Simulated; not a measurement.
# Octafluorocyclobutane (C₄F₈): one molecule under many settings

How do the results and run time of octafluorocyclobutane (C₄F₈) respond when the settings are drawn wide?

Program: an electronic-structure code, Gaussian basis. Level of theory: the settings change from run to run. These are calculated values, not measurements.

## Step 1: The relaxed structure

The geometry comes from an earlier relaxation with PBE0-D4 in a triple-zeta def2 set; it is a stationary point, not always the lowest conformer.

SMILES `FC1(F)C(F)(F)C(F)(F)C1(F)F`, 12 atoms, charge 0, spin multiplicity 1.

Atoms are counted from 1 here; the program's logs count them from 0.

Bond lengths: F1–C2 1.332 Å, C2–F3 1.325 Å, C2–C4 1.566 Å, C2–C10 1.566 Å, C4–F5 1.332 Å, C4–F6 1.325 Å, C4–C7 1.566 Å, C7–F8 1.325 Å, C7–F9 1.332 Å, C7–C10 1.566 Å, C10–F11 1.332 Å, C10–F12 1.325 Å. Angles: F1–C2–F3 110.2°, F1–C2–C4 112.0°, F1–C2–C10 112.0°, F3–C2–C4 115.9°, F3–C2–C10 115.9°, C4–C2–C10 89.4°, C2–C4–F5 112.0°, C2–C4–F6 115.9°, C2–C4–C7 89.4°, F5–C4–F6 110.2°, F5–C4–C7 112.0°, F6–C4–C7 115.9°, C4–C7–F8 115.9°, C4–C7–F9 112.0°, C4–C7–C10 89.4°, F8–C7–F9 110.2°, F8–C7–C10 115.9°, F9–C7–C10 112.0° and more.

Coordinates:

```xyz
12
C4F8
F     1.58106    0.99862    0.93530
C     0.92225    0.59343   -0.14943
F     1.53781    1.01619   -1.24430
C    -0.60883    0.91041   -0.05881
F    -1.12411    1.22774   -1.24567
F    -0.96194    1.80875    0.84932
C    -0.87842   -0.58590    0.31703
F    -1.83508   -1.19286   -0.37057
F    -1.07947   -0.74387    1.62450
C     0.59067   -0.93635   -0.09749
F     0.64817   -1.50089   -1.30283
F     1.28488   -1.65048    0.77685
```

## Step 2: PBE-QIDH/cc-pVTZ-DK

This run has multiplicity 3.

File in.yaml:

```yaml
crystal:
  periodic: [false, false, false]
  atoms:
    - {symbol: F, position_ang: [1.581061, 0.998622, 0.935301]}
    - {symbol: C, position_ang: [0.922246, 0.593434, -0.149427]}
    - {symbol: F, position_ang: [1.537814, 1.016190, -1.244302]}
    - {symbol: C, position_ang: [-0.608828, 0.910411, -0.058808]}
    - {symbol: F, position_ang: [-1.124115, 1.227744, -1.245665]}
    - {symbol: F, position_ang: [-0.961937, 1.808748, 0.849324]}
    - {symbol: C, position_ang: [-0.878421, -0.585899, 0.317029]}
    - {symbol: F, position_ang: [-1.835081, -1.192861, -0.370572]}
    - {symbol: F, position_ang: [-1.079469, -0.743871, 1.624498]}
    - {symbol: C, position_ang: [0.590670, -0.936347, -0.097495]}
    - {symbol: F, position_ang: [0.648174, -1.500890, -1.302832]}
    - {symbol: F, position_ang: [1.284883, -1.650481, 0.776849]}
basis:
  gaussian: {orbitals: cc-pVTZ-DK}
magnetization: {spin_polarized: true, initial_magnetization: 2}
hamiltonian: {xc: {name: PBE-QIDH}}
```

Command:

```bash
$ dft run in.yaml --threads 4 --pin off --events-out ev --progress --plain --max-ram 66560MiB --backend cuda --devices 0, --max-vram 37GiB
```

The program printed:

```text
Functional definition: PBE-QIDH
  name "PBE-QIDH"
  cite "Brémond, Sancho-García, Pérez-Jiménez & Adamo, J. Chem. Phys. 141, 031101 (2014) doi:10.1063/1.4890314"
  cite "Perdew, Burke & Ernzerhof, Phys. Rev. Lett. 77, 3865 (1996) doi:10.1103/PhysRevLett.77.3865"
  parameter a = 3^(-1/3)
  parameter c = 1/3
  exchange = (1 - a)*pbe_x + a*exact_x
  correlation = (1 - c)*pbe_c + c*(mp2_os + mp2_ss)
2292 factors; integrals over basis functions are off by at most 8.0e-4 eV
mean field evaluation 1: about -25843.8229 eV, gradient 4.1e1 eV
mean field evaluation 2: about -25844.1962 eV, gradient 4.1e1 eV
mean field evaluation 4: about -25849.2014 eV, gradient 3.9e0 eV
mean field evaluation 8: about -25849.2756 eV, gradient 2.3e-1 eV
mean field evaluation 16: about -25849.2761 eV, gradient 3.3e-4 eV
mean field evaluation 32: about -25849.0508 eV, gradient 1.5e0 eV
mean field -25849.27606044 eV, -949.9433739524 hartree, gradient 8.7e-6 eV, S^2 2.010178; 4 other end points of the search recorded, 0 dependent functions left out
12 core orbitals not correlated: weight in the atoms' cores, before any rotation towards them, 1.000 or more for the frozen orbitals, at most 0.000 for the correlated occupied ones
reference -25849.27606644 eV, -949.9433741730 hartree; 37, 35 occupied and 311, 313 virtual orbitals, 2292 factors
second order -81.19791610 eV of doubles, -0.00000000 eV of singles
Total energy: -25876.34203847 eV, -950.9380302992 hartree
Relativity: scalar
```

Wall time 11 s (1 × H100 (card shared with other runs) with 4 threads of AMD EPYC 7R13, shared host); peak host memory 1.7 GiB.

⟨S²⟩ 2.010.

## Step 3: B97/cc-pVTZ-DK

This run has charge +1, multiplicity 2, atoms shaken by 0.08 Å.

File in.yaml:

```yaml
crystal:
  periodic: [false, false, false]
  atoms:
    - {symbol: F, position_ang: [1.618653, 1.023366, 0.929484]}
    - {symbol: C, position_ang: [1.048442, 0.675418, -0.102571]}
    - {symbol: F, position_ang: [1.294015, 1.000953, -1.248058]}
    - {symbol: C, position_ang: [-0.745421, 0.938932, -0.030264]}
    - {symbol: F, position_ang: [-1.164694, 1.125528, -1.212090]}
    - {symbol: F, position_ang: [-0.999241, 1.834786, 0.764005]}
    - {symbol: C, position_ang: [-0.878069, -0.501089, 0.334379]}
    - {symbol: F, position_ang: [-1.747710, -1.202595, -0.438393]}
    - {symbol: F, position_ang: [-1.228526, -0.674195, 1.600194]}
    - {symbol: C, position_ang: [0.589528, -0.860679, -0.209812]}
    - {symbol: F, position_ang: [0.737583, -1.410839, -1.226872]}
    - {symbol: F, position_ang: [1.315948, -1.626782, 0.706722]}
basis:
  gaussian: {orbitals: cc-pVTZ-DK}
total_charge: 1
magnetization: {spin_polarized: true, initial_magnetization: 1}
hamiltonian: {xc: {name: B97}}
```

Launched as before.

The program printed (excerpt; [...] marks lines left out):

```text
Functional definition: B97
  name "B97"
  cite "Becke, J. Chem. Phys. 107, 8554 (1997) doi:10.1063/1.475007"
[...]
      + integral(e_c_pw_opposite_spin*poly(b97_u_opposite, cos0, cos1, cos2))
1828 factors; their error is unknown
[...]
mean field -25890.05025797 eV, -951.4417980742 hartree, gradient 5.9e-5 eV, S^2 0.752114; 0 other end points of the search recorded, 0 dependent functions left out
reference -25890.05027131 eV, -951.4417985643 hartree; 48, 47 occupied and 312, 313 virtual orbitals, 1828 factors
Total energy: -25890.05027131 eV, -951.4417985643 hartree
Relativity: scalar
```

Run time: 9 s. Hardware: 1 × H100 (card shared with other runs) with 4 threads of AMD EPYC 7R13, shared host; peak host memory 1.1 GiB.

⟨S²⟩ 0.752.

## Step 4: PBE0-DH/cc-pVDZ

This run has charge +1, multiplicity 2, coordinates scaled by 0.92, high accuracy.

File in.yaml:

```yaml
crystal:
  periodic: [false, false, false]
  atoms:
    - {symbol: F, position_ang: [1.454576, 0.918732, 0.860477]}
    - {symbol: C, position_ang: [0.848467, 0.545959, -0.137472]}
    - {symbol: F, position_ang: [1.414789, 0.934895, -1.144758]}
    - {symbol: C, position_ang: [-0.560122, 0.837578, -0.054104]}
    - {symbol: F, position_ang: [-1.034186, 1.129525, -1.146012]}
    - {symbol: F, position_ang: [-0.884982, 1.664048, 0.781378]}
    - {symbol: C, position_ang: [-0.808147, -0.539027, 0.291667]}
    - {symbol: F, position_ang: [-1.688274, -1.097433, -0.340927]}
    - {symbol: F, position_ang: [-0.993111, -0.684361, 1.494538]}
    - {symbol: C, position_ang: [0.543417, -0.861439, -0.089696]}
    - {symbol: F, position_ang: [0.596320, -1.380818, -1.198605]}
    - {symbol: F, position_ang: [1.182093, -1.518443, 0.714701]}
basis:
  gaussian: {orbitals: cc-pVDZ}
total_charge: 1
magnetization: {spin_polarized: true, initial_magnetization: 1}
hamiltonian: {xc: {name: PBE0-DH}}
accuracy: high
output: {forces: true}
```

Command:

```bash
$ dft run in.yaml --threads 4 --pin off --events-out ev --progress --plain --max-ram 66560MiB --backend cpu
```

The program printed (excerpt; [...] marks lines left out):

```text
Functional definition: PBE0-DH
  name "PBE0-DH"
  cite "Brémond & Adamo, J. Chem. Phys. 135, 024106 (2011) doi:10.1063/1.3604569"
  cite "Perdew, Burke & Ernzerhof, Phys. Rev. Lett. 77, 3865 (1996) doi:10.1103/PhysRevLett.77.3865"
[...]
3898 factors; integrals over basis functions are off by at most 3.2e-9 eV
[...]
mean field -25831.57080860 eV, -949.2927179485 hartree, gradient 3.5e-8 eV, S^2 0.755375; 0 other end points of the search recorded, 0 dependent functions left out
12 core orbitals not correlated: weight in the atoms' cores, before any rotation towards them, 1.000 or more for the frozen orbitals, at most 0.000 for the correlated occupied ones
reference -25831.57080945 eV, -949.2927179798 hartree; 36, 35 occupied and 120, 121 virtual orbitals, 3898 factors
second order -64.97890668 eV of doubles, -0.00000000 eV of singles
[...]
Atom 2 at     1.414789     0.934895    -1.144758 Å, force     2.531690     1.756075    -5.332050 eV/Å
Atom 3 at    -0.560122     0.837578    -0.054104 Å, force    -1.936538     2.669592    -0.726236 eV/Å
Atom 4 at    -1.034186     1.129525    -1.146012 Å, force    -2.182535     1.092762    -5.662427 eV/Å
Atom 5 at    -0.884982     1.664048     0.781378 Å, force    -1.401807     3.931326     4.528100 eV/Å
Atom 6 at    -0.808147    -0.539027     0.291667 Å, force    -2.531931    -1.675524     1.478602 eV/Å
Atom 7 at    -1.688274    -1.097433    -0.340927 Å, force    -4.236860    -2.676932    -3.578705 eV/Å
Atom 8 at    -0.993111    -0.684361     1.494538 Å, force    -0.549299    -0.485031     6.122392 eV/Å
Atom 9 at     0.543417    -0.861439    -0.089696 Å, force     1.636523    -2.831606    -0.841419 eV/Å
Atom 10 at     0.596320    -1.380818    -1.198605 Å, force     0.001891    -2.270432    -5.732973 eV/Å
Atom 11 at     1.182093    -1.518443     0.714701 Å, force     3.106996    -3.010473     4.382652 eV/Å
Dipole moment:    -0.000001     0.000000     0.000000 e Å
```

Run time: 71 s. Hardware: 4 threads of AMD EPYC 7R13, shared host; peak memory 1.9 GiB.

Largest force 6.166 eV/Å, ⟨S²⟩ 0.755.

## Step 5: BLYP/ANO-RCC-VTZP

This run has atoms shaken by 0.08 Å, D3(BJ) dispersion.

File in.yaml:

```yaml
crystal:
  periodic: [false, false, false]
  atoms:
    - {symbol: F, position_ang: [1.711526, 0.957608, 1.012523]}
    - {symbol: C, position_ang: [0.626074, 0.611399, -0.146970]}
    - {symbol: F, position_ang: [1.372311, 0.995681, -1.327811]}
    - {symbol: C, position_ang: [-0.507016, 1.048799, -0.143990]}
    - {symbol: F, position_ang: [-1.132849, 1.287369, -1.182296]}
    - {symbol: F, position_ang: [-1.010266, 1.973283, 0.791244]}
    - {symbol: C, position_ang: [-0.924443, -0.478921, 0.334246]}
    - {symbol: F, position_ang: [-1.773406, -1.093480, -0.382314]}
    - {symbol: F, position_ang: [-1.142120, -0.707613, 1.817643]}
    - {symbol: C, position_ang: [0.715137, -0.955175, -0.266542]}
    - {symbol: F, position_ang: [0.722581, -1.393120, -1.223915]}
    - {symbol: F, position_ang: [1.309324, -1.726582, 0.728307]}
basis:
  gaussian: {orbitals: ANO-RCC-VTZP}
hamiltonian: {xc: {name: BLYP}, dispersion: d3bj}
output: {forces: true}
```

Command:

```bash
$ dft run in.yaml --threads 4 --pin off --events-out ev --progress --plain --max-ram 66560MiB --backend cuda --devices 0, --max-vram 37GiB
```

The program printed (excerpt; [...] marks lines left out):

```text
Functional definition: BLYP
  name "BLYP"
  cite "Becke, Phys. Rev. A 38, 3098 (1988) doi:10.1103/PhysRevA.38.3098"
  cite "Lee, Yang & Parr, Phys. Rev. B 37, 785 (1988) doi:10.1103/PhysRevB.37.785"
[...]
2548 factors; their error is unknown
[...]
mean field -25902.83984924 eV, -951.9118068841 hartree, gradient 3.6e-5 eV, S^2 0.000000; 0 other end points of the search recorded, 0 dependent functions left out
[...]
reference -25902.84031288 eV, -951.9118239224 hartree; 48, 48 occupied and 312, 312 virtual orbitals, 2548 factors
Total energy: -25903.41495747 eV, -951.9329417217 hartree
Relativity: scalar
Atom 0 at     1.711526     0.957608     1.012523 Å, force    -3.008794    -0.170058    -1.850630 eV/Å
Atom 1 at     0.626074     0.611399    -0.146970 Å, force    24.379657    -4.271718    -1.050904 eV/Å
Atom 2 at     1.372311     0.995681    -1.327811 Å, force    -0.309255     0.912714     0.210977 eV/Å
Atom 3 at    -0.507016     1.048799    -0.143990 Å, force   -16.159703     3.786559     7.528783 eV/Å
Atom 4 at    -1.132849     1.287369    -1.182296 Å, force    -2.266884     1.318645    -6.165044 eV/Å
Atom 5 at    -1.010266     1.973283     0.791244 Å, force     1.264648     0.031648     0.211093 eV/Å
Atom 6 at    -0.924443    -0.478921     0.334246 Å, force     2.517755    -2.582194     3.722446 eV/Å
Atom 7 at    -1.773406    -1.093480    -0.382314 Å, force    -3.309415    -0.854733    -1.356643 eV/Å
Atom 8 at    -1.142120    -0.707613     1.817643 Å, force     0.070476     0.834047    -3.010042 eV/Å
Atom 9 at     0.715137    -0.955175    -0.266542 Å, force    -4.821274    11.994822    27.318661 eV/Å
Atom 10 at     0.722581    -1.393120    -1.223915 Å, force     0.905043   -11.609270   -25.302389 eV/Å
Atom 11 at     1.309324    -1.726582     0.728307 Å, force     0.737745     0.609539    -0.256309 eV/Å
Dipole moment:    -0.186591    -0.198482    -0.642589 e Å
```

It took 13 s on 1 × H100 (card shared with other runs) with 4 threads of AMD EPYC 7R13, shared host; peak host memory 1.2 GiB.

Largest force 30.223 eV/Å, dipole 3.35 D.

## Step 6: CCSD/6-31G*

This run has atoms shaken by 0.08 Å.

File in.yaml:

```yaml
crystal:
  periodic: [false, false, false]
  atoms:
    - {symbol: F, position_ang: [1.466589, 1.146926, 0.787540]}
    - {symbol: C, position_ang: [0.985423, 0.510678, -0.228273]}
    - {symbol: F, position_ang: [1.492780, 0.961013, -1.279339]}
    - {symbol: C, position_ang: [-0.523424, 0.894519, -0.047515]}
    - {symbol: F, position_ang: [-1.044168, 1.163245, -1.131009]}
    - {symbol: F, position_ang: [-0.925855, 1.778242, 0.721820]}
    - {symbol: C, position_ang: [-0.727807, -0.655759, 0.234925]}
    - {symbol: F, position_ang: [-1.890608, -1.132375, -0.317082]}
    - {symbol: F, position_ang: [-1.102440, -0.860606, 1.672135]}
    - {symbol: C, position_ang: [0.542913, -0.898392, -0.061005]}
    - {symbol: F, position_ang: [0.666197, -1.383610, -1.440191]}
    - {symbol: F, position_ang: [1.315685, -1.516420, 0.716868]}
basis:
  gaussian: {orbitals: "6-31G*"}
hamiltonian: {xc: {name: HF}}
correlation: {method: ccsd}
```

Launched as before.

The program printed (excerpt; [...] marks lines left out):

```text
Functional definition: HF
  name "HF"
  cite "Fock, Z. Phys. 61, 126 (1930) doi:10.1007/BF01340294"
  parent pbe
[...]
1581 factors; integrals over basis functions are off by at most 9.1e-4 eV
[...]
mean field -25763.04398905 eV, -946.7744037790 hartree, gradient 2.9e-6 eV, S^2 0.000000; 0 other end points of the search recorded, 0 dependent functions left out
12 core orbitals not correlated: weight in the atoms' cores, before any rotation towards them, 1.000 or more for the frozen orbitals, at most 0.000 for the correlated occupied ones
reference -25763.04398905 eV, -946.7744037790 hartree; 36, 36 occupied and 132, 132 virtual orbitals, 1581 factors
second order -50.53065868 eV of doubles, -0.00000000 eV of singles
cycle   1  -49.63903907 eV  change    8.9e-1 eV  update   1.7e-1
[...]
cycle  10  -51.06633473 eV  change   -8.4e-5 eV  update   2.3e-5
Total energy: -25814.11032378 eV, -948.6510569665 hartree
```

It took 7.5 s on 1 × H100 (card shared with other runs) with 4 threads of AMD EPYC 7R13, shared host; peak host memory 0.8 GiB.

T1 0.013.

## Step 7: r2SCAN0/x2c-TZVPPall

Options: coordinates scaled by 1.12, a grid of angular degree 47, finite nuclei, high accuracy, the search for lower states set to off.

File in.yaml:

```yaml
crystal:
  periodic: [false, false, false]
  atoms:
    - {symbol: F, position_ang: [1.770788, 1.118457, 1.047538]}
    - {symbol: C, position_ang: [1.032916, 0.664646, -0.167358]}
    - {symbol: F, position_ang: [1.722352, 1.138133, -1.393618]}
    - {symbol: C, position_ang: [-0.681887, 1.019661, -0.065865]}
    - {symbol: F, position_ang: [-1.259009, 1.375074, -1.395145]}
    - {symbol: F, position_ang: [-1.077370, 2.025797, 0.951243]}
    - {symbol: C, position_ang: [-0.983831, -0.656207, 0.355073]}
    - {symbol: F, position_ang: [-2.055291, -1.336005, -0.415041]}
    - {symbol: F, position_ang: [-1.209005, -0.833135, 1.819438]}
    - {symbol: C, position_ang: [0.661551, -1.048709, -0.109195]}
    - {symbol: F, position_ang: [0.725955, -1.680996, -1.459172]}
    - {symbol: F, position_ang: [1.439069, -1.848539, 0.870071]}
basis:
  gaussian: {orbitals: x2c-TZVPPall, final_grid: {core_spheres: 20, valence_spheres: 16, degree: 47}, nuclear_model: gaussian}
hamiltonian: {xc: {name: r2SCAN0}}
accuracy: high
scf: {lower_state_search: off}
output: {forces: true}
```

Launched as before.

The program printed (excerpt; [...] marks lines left out):

```text
Functional definition: r2SCAN0
  name "r2SCAN0"
  cite "Bursch, Neugebauer, Ehlert & Grimme, J. Chem. Phys. 156, 134105 (2022) doi:10.1063/5.0086040"
  cite "Furness, Kaplan, Ning, Perdew & Sun, J. Phys. Chem. Lett. 11, 8208 (2020) doi:10.1021/acs.jpclett.0c02405"
  cite "Furness, Kaplan, Ning, Perdew & Sun, J. Phys. Chem. Lett. 11, 9248 (2020) doi:10.1021/acs.jpclett.0c03077"
  parent r2scan
[...]
6531 factors; integrals over basis functions are off by at most 1.9e-7 eV
[...]
mean field -25892.86058095 eV, -951.5450755386 hartree, gradient 2.6e-8 eV, S^2 0.000000; 0 other end points of the search recorded, 0 dependent functions left out
[...]
reference -25892.86058142 eV, -951.5450755558 hartree; 48, 48 occupied and 324, 324 virtual orbitals, 6531 factors
Total energy: -25892.86058142 eV, -951.5450755558 hartree
Relativity: scalar
[...]
Atom 4 at    -1.259009     1.375074    -1.395145 Å, force     2.105977    -1.259118     4.946263 eV/Å
Atom 5 at    -1.077370     2.025797     0.951243 Å, force     1.463000    -3.775056    -3.896774 eV/Å
Atom 6 at    -0.983831    -0.656207     0.355073 Å, force    -0.821986    -0.544716     0.518037 eV/Å
Atom 7 at    -2.055291    -1.336005    -0.415041 Å, force     4.027465     2.553631     2.972332 eV/Å
Atom 8 at    -1.209005    -0.833135     1.819438 Å, force     0.776217     0.617937    -5.431545 eV/Å
Atom 9 at     0.661551    -1.048709    -0.109195 Å, force     0.528948    -0.930111    -0.309601 eV/Å
Atom 10 at     0.725955    -1.680996    -1.459172 Å, force    -0.198641     2.289088     5.020602 eV/Å
Atom 11 at     1.439069    -1.848539     0.870071 Å, force    -2.927305     2.984307    -3.755142 eV/Å
Dipole moment:     0.000003    -0.000001    -0.000001 e Å
Checks for a lower state left out: stability, starts, cluster_reference, orbital_swaps, neighbouring_geometries, increment
```

Run time: 11 s. Hardware: 1 × H100 (card shared with other runs) with 4 threads of AMD EPYC 7R13, shared host; peak host memory 1.6 GiB.

Largest force 5.619 eV/Å, dipole 0.00 D.

## Step 8: B2GP-PLYP/cc-pVTZ-DK

Options: atoms shaken by 0.15 Å, density fitting with cc-pVTZ-jkfit, finite nuclei, a point charge of -1.00 e beside it.

File in.yaml:

```yaml
crystal:
  periodic: [false, false, false]
  atoms:
    - {symbol: F, position_ang: [1.523887, 0.727017, 0.824703]}
    - {symbol: C, position_ang: [1.111178, 0.677842, -0.155458]}
    - {symbol: F, position_ang: [1.389139, 0.779492, -1.286182]}
    - {symbol: C, position_ang: [-0.883238, 0.882379, -0.145615]}
    - {symbol: F, position_ang: [-0.930305, 1.230504, -1.554272]}
    - {symbol: F, position_ang: [-0.931993, 1.748682, 0.746146]}
    - {symbol: C, position_ang: [-1.100180, -0.220147, 0.129779]}
    - {symbol: F, position_ang: [-2.014209, -1.367359, -0.296398]}
    - {symbol: F, position_ang: [-0.985976, -0.896328, 1.483488]}
    - {symbol: C, position_ang: [0.536012, -1.102758, -0.255314]}
    - {symbol: F, position_ang: [0.800639, -1.660041, -1.150619]}
    - {symbol: F, position_ang: [1.425176, -1.687481, 0.975039]}
basis:
  gaussian: {orbitals: cc-pVTZ-DK, fitting: {mean_field: cc-pVTZ-jkfit}, nuclear_model: gaussian, point_charges: [{charge: -1.00, position_ang: [6.502, 0.063, 0.855]}]}
hamiltonian: {xc: {name: B2GP-PLYP}}
```

Same command.

The program printed (excerpt; [...] marks lines left out):

```text
Functional definition: B2GP-PLYP
  name "B2GP-PLYP"
  cite "Karton, Tarnopolsky, Lamère, Schatz & Martin, J. Phys. Chem. A 112, 12868 (2008) doi:10.1021/jp801805p"
  cite "Becke, Phys. Rev. A 38, 3098 (1988) doi:10.1103/PhysRevA.38.3098"
  cite "Lee, Yang & Parr, Phys. Rev. B 37, 785 (1988) doi:10.1103/PhysRevB.37.785"
[...]
948 factors; integrals over basis functions are off by at most 8.4e-1 eV
[...]
mean field -25846.67679690 eV, -949.8478527793 hartree, gradient 6.6e-6 eV, S^2 0.000000; 0 other end points of the search recorded, 0 dependent functions left out; unrestricted orbitals would lower it
12 core orbitals not correlated: weight in the atoms' cores, before any rotation towards them, 1.000 or more for the frozen orbitals, at most 0.000 for the correlated occupied ones
reference -25846.67688374 eV, -949.8478559707 hartree; 36, 36 occupied and 312, 312 virtual orbitals, 948 factors
second order -82.91341513 eV of doubles, -0.00000000 eV of singles
Total energy: -25876.52571319 eV, -950.9447802207 hartree
Relativity: scalar
```

It took 5.5 s on 1 × H100 (card shared with other runs) with 4 threads of AMD EPYC 7R13, shared host; peak host memory 1.3 GiB.

(Part 1 of 2 ends here.)
